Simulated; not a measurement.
**LiAl2Si2B2: a trial structure relaxed**

Aim: relax a trial structure of LiAl2Si2B2 and see where it ends.

Program: an electronic-structure code. Level of theory: DFT PBE+D3(BJ), scalar-relativistic, plane waves, PAW. These are calculated values, not measurements.

## 1. The structure to begin with

The structure is trigonal, space group P3m1 (No. 156). Conventional cell: a = 5.342 Å, b = 5.342 Å, c = 10.635 Å, α = 90.00°, β = 90.00°, γ = 120.00°. Li (site symmetry 3m) has 1 Al at 1.60 Å as nearest neighbours. Al (site symmetry 3m) has 1 B at 2.14 Å as nearest neighbours. Al (site symmetry 3m) is surrounded by 1 Li at 1.60 Å and 1 B at 2.14 Å. Si (site symmetry 3m) is surrounded by 3 Al at 3.12 Å. Si (site symmetry 3m) is surrounded by 3 Al at 3.12 Å and 3 Li at 3.27 Å. B (site symmetry 3m) is surrounded by 1 Al at 2.14 Å.

Coordinates:

```
CELL_PARAMETERS angstrom
5.34175 0.00000 0.00000
-2.67087 4.62609 0.00000
0.00000 0.00000 10.63464
ATOMIC_POSITIONS crystal
Li 0.00000 0.00000 0.35190
Al 0.66667 0.33333 0.04700
Al 0.00000 0.00000 0.50233
Si 0.33333 0.66667 0.00000
Si 0.33333 0.66667 0.45533
B 0.66667 0.33333 0.24846
B 0.00000 0.00000 0.70380
```

The cell is invented: Li between sheets of the AlSiH type, stage 2 (P3m1, No. 156). Its size is a rough estimate.

## 2. The guess as it stands, on a coarse mesh

File input.yaml:

```yaml
crystal:
  lattice:
    - [5.34174562, 0.0, 0.0]
    - [-2.67087281, 4.6260874, 0.0]
    - [0.0, 0.0, 10.6346435]
  atoms:
    - { symbol: Li, position: [0.0, 0.0, 0.35189913] }
    - { symbol: Al, position: [0.66666667, 0.33333333, 0.04699682] }
    - { symbol: Al, position: [0.0, 0.0, 0.50233148] }
    - { symbol: Si, position: [0.33333333, 0.66666667, 0.0] }
    - { symbol: Si, position: [0.33333333, 0.66666667, 0.45533466] }
    - { symbol: B, position: [0.66666667, 0.33333333, 0.24846359] }
    - { symbol: B, position: [0.0, 0.0, 0.70379825] }
basis:
  ecutwfc: 420
kpoints:
  mp_grid: { grid: [6, 6, 2] }
hamiltonian:
  xc: pbe
  dispersion: d3bj
scf:
  occupations: { method: gaussian, width: 0.1 }
  lower_state_search: "off"
output:
  forces: true
  stress: true
  eigenvalues: true
```

Started as:

```
dft run input.yaml --threads 1 --pin off --max-ram 2560MiB --backend cpu --events-out ev --progress --plain --runs-dir out
```

Log:

```text
Warning: RAYON_NUM_THREADS=1 ignored (pool sized by the plan → 1); use --threads N
Engine: dft, aarch64-unknown-linux-gnu
Pseudopotentials: kind: paw
Pseudopotential: Li, paw, valence charge 3, recommended cutoff 420 eV (normal), Li.paw
Pseudopotential: Al, paw, valence charge 3, recommended cutoff 420 eV (normal), Al.paw
Pseudopotential: Si, paw, valence charge 4, recommended cutoff 420 eV (normal), Si.paw
Pseudopotential: B, paw, valence charge 3, recommended cutoff 420 eV (normal), B.paw
Functional definition: PBE
  parameter kappa = 0.804
  parameter beta = 0.06672455060314922
  exchange = pbe_x(kappa = kappa, mu = beta*pi^2/3)
  correlation = pbe_c(beta = beta)
Crystal: 7 atoms, lattice volume = 262.797 Å³
Basis set: ecut = 420 eV, 5093 PW (Γ), exchange–correlation on 72×72×144 points (8 copies of the dense FFT grid, shifted against one another)
Bands: 19, of which v1, the nominal top of the filled ones, is band 12 counted from 1 (11 counted from 0)
Symmetry: 6 space group operations
Space group: P3m1 (ITA 156), of the structure as read, at distance tolerance 6.4e-5 Å
k-points: 14 of 72 (time reversal used)
Non-local potential: Li, projectors of the file, l = 0: 3, l = 1: 2, l = 2: 1
Non-local potential: Al, projectors of the file, l = 0: 2, l = 1: 2, l = 2: 1
Non-local potential: Si, projectors of the file, l = 0: 2, l = 1: 2, l = 2: 2
Non-local potential: B, projectors of the file, l = 0: 2, l = 1: 2, l = 2: 1
PAW form: soft (Blöchl's): semilocal exchange-correlation on the pseudo side does not see the compensation charge
PAW one-centre angular grid: Li, 110 points (default); XC on 64 Gauss nodes
PAW one-centre angular grid: Al, 110 points (default); XC on 64 Gauss nodes
PAW one-centre angular grid: Si, 110 points (default); XC on 64 Gauss nodes
PAW one-centre angular grid: B, 110 points (default); XC on 64 Gauss nodes
Initial density: superposition of atomic densities (neutral atoms: chi_scale 0, normalization atom), corrected by the library's trained network
Initial wavefunctions: pseudopotential atomic-orbital guess
Functional: x = pbe(κ = 0.804, μ = 0.2195149727645171), c = pbe(β = 0.06672455060314922)
SCF iter   1: F=—  HF=-2845.736530 eV  |F-HF|=—  |Δ(HF+E_count)|=         —  Δρ=5.10e-3  dr2=2.90e-1  ethr=1.77e-3  ⟨swp⟩=7.4  Hψ=1623  notcnv=0
preconditioner: auto → LDOS  [metal: Δε(μ)=0.024 eV  Ē_g=4.502 eV  σ=0.100 eV  W_gap=0.14  n_scr=36 (ndim 8)  ℏωp=10.5 eV  f_vac=0.035  D(μ)=5.10/eV (n_scr^D=36)  β→1.0]
SCF iter   2: F=—  HF=-2845.711879 eV  |F-HF|=—  |Δ(HF+E_count)|=   2.47e-2  Δρ=1.93e-3  dr2=3.41e-2  ethr=1.26e-3  ⟨swp⟩=1.8  Hψ=402  notcnv=0  defer=7
SCF iter   3: F=—  HF=-2845.711531 eV  |F-HF|=—  |Δ(HF+E_count)|=   3.48e-4  Δρ=6.76e-4  dr2=3.72e-3  ethr=1.48e-4  ⟨swp⟩=2.3  Hψ=342  notcnv=0  defer=17
SCF iter   4: F=—  HF=-2845.711395 eV  |F-HF|=—  |Δ(HF+E_count)|=   1.36e-4  Δρ=2.10e-4  dr2=2.96e-4  ethr=1.62e-5  ⟨swp⟩=2.4  Hψ=367  notcnv=0  defer=17
SCF iter   5: F=—  HF=-2845.711386 eV  |F-HF|=—  |Δ(HF+E_count)|=   8.85e-6  Δρ=6.36e-5  dr2=2.56e-5  ethr=1.29e-6  ⟨swp⟩=2.4  Hψ=377  notcnv=0  defer=17
SCF iter   6: F=—  HF=-2845.711365 eV  |F-HF|=—  |Δ(HF+E_count)|=   2.07e-5  Δρ=1.81e-5  dr2=1.53e-6  ethr=1.11e-7  ⟨swp⟩=2.5  Hψ=391  notcnv=0  defer=11
SCF iter   7: F=—  HF=-2845.711365 eV  |F-HF|=—  |Δ(HF+E_count)|=   1.58e-7  Δρ=4.34e-6  dr2=1.12e-7  ethr=6.66e-9  ⟨swp⟩=2.9  Hψ=447  notcnv=0  defer=11
SCF iter   8: F=-2845.711365 eV  HF=-2845.711365 eV  |F-HF|=2.10e-10  |Δ(HF+E_count)|=   2.82e-9  Δρ=1.01e-6  dr2=5.88e-9  ethr=4.35e-10  ⟨swp⟩=9.4  Hψ=1249  notcnv=0
SCF 1 converged in 8 iterations: F = -2845.711365 eV  dr2 = 5.88e-9
SCF converged after 8 iterations
Free energy (F): -2845.711365 eV
Harris-Foulkes:  -2845.711365 eV  (|F-HF|=2.10e-10)
Internal energy: -2845.683022 eV  (E = F + TS)
E sigma→0 (E₀):  -2845.697193 eV
Entropy (-TS):   -0.028344 eV (-4.049 meV/atom)
Fermi energy:    -0.048587 eV
--- Per-component energies (eV) ---
  E_band       = -168.309718
  E_kinetic    = 192.397399
  E_local      = -516.837558  (includes V_loc(G=0)·N_el)
  E_nonlocal   = 72.063984
  E_hartree    = 160.244364
  E_xc         = -240.602782
  E_vxc        = -208.616493  (∫ρ·V_xc dr)
  E_paw        = -2135.710204  (= ΣΔE_a)
  E_vpaw       = -27.805853  (= ΣTr[D̂ρ^β])
  E_aug_tail   = 0.000024  (compensation charges beyond the density's cutoff)
  E_ewald      = -376.079859
  E_disp       = -1.158390  (pairwise vdW)
  E_smearing   = -0.028344  (= −TS)
  E_closure    = -0.000000  (closes the sum)
  Σ components = -2845.711365   (vs F -2845.711365, Δ=0.00e0)
--- Forces (eV/Å), atoms counted from 1 ---
  atom   1  Li     0.00000000     0.00000000   -10.72805819
  atom   2  Al     0.00000000     0.00000000    -0.21713768
  atom   3  Al    -0.00000000     0.00000000     9.95944062
  atom   4  Si     0.00000000     0.00000000     0.45634610
  atom   5  Si     0.00000000     0.00000000    -0.35116958
  atom   6  B     -0.00000000     0.00000000     0.43710255
  atom   7  B      0.00000000     0.00000000     0.44346526
  max |Σ_I F_I| component: 1.09e-5 eV/Å
--- Stress (GPa, compression-positive) ---
       -8.749065       0.000000      -0.000000
        0.000000      -8.749065       0.000000
        0.000000       0.000000       6.857207
  P = ⅓ Tr σ = -3.5470 GPa (-35.470 kbar)
--- Band table (eV; the first three rows and the last of 14) ---
  k-point 0: bands = ["-48.9203", "-7.6047", "-7.1519", "-5.9424", "-5.3039", "-1.9980", "-1.6349", "-0.9045", "-0.9045", "-0.3940", "-0.3940", "-0.3314", "0.2508", "0.6915", "0.6915", "1.0643", "1.0886", "1.0886", "1.5724"]
  k-point 1: bands = ["-48.9203", "-7.5691", "-7.2247", "-5.8004", "-5.4124", "-2.0286", "-1.6778", "-0.9016", "-0.9016", "-0.3976", "-0.3976", "-0.0218", "0.2275", "0.7545", "0.7545", "0.8736", "0.9796", "0.9796", "1.4490"]
  k-point 2: bands = ["-48.9203", "-7.4849", "-7.0474", "-5.9599", "-5.4185", "-2.5694", "-1.9887", "-1.1516", "-0.9583", "-0.4812", "-0.4360", "0.0017", "0.2367", "0.7350", "0.8787", "1.1362", "1.2220", "1.2861", "1.6537"]
  k-point 13: bands = ["-48.9203", "-6.5345", "-6.5186", "-6.3669", "-6.2079", "-3.4301", "-3.0657", "-1.7476", "-1.4366", "-0.7255", "-0.4100", "-0.1685", "-0.0526", "1.0557", "1.1510", "1.1958", "1.6888", "2.5605", "2.8469"]
```

It took 6.8 s on 1 thread of Arm Neoverse V1, shared host; peak memory 0.4 GiB.

The probe gives pressure -3.5 GPa, largest force 10.73 eV/Å, gap on this mesh none (metal). A guess like this is first relaxed loosely on the coarse mesh.

(Continued in part 2 of 4.)
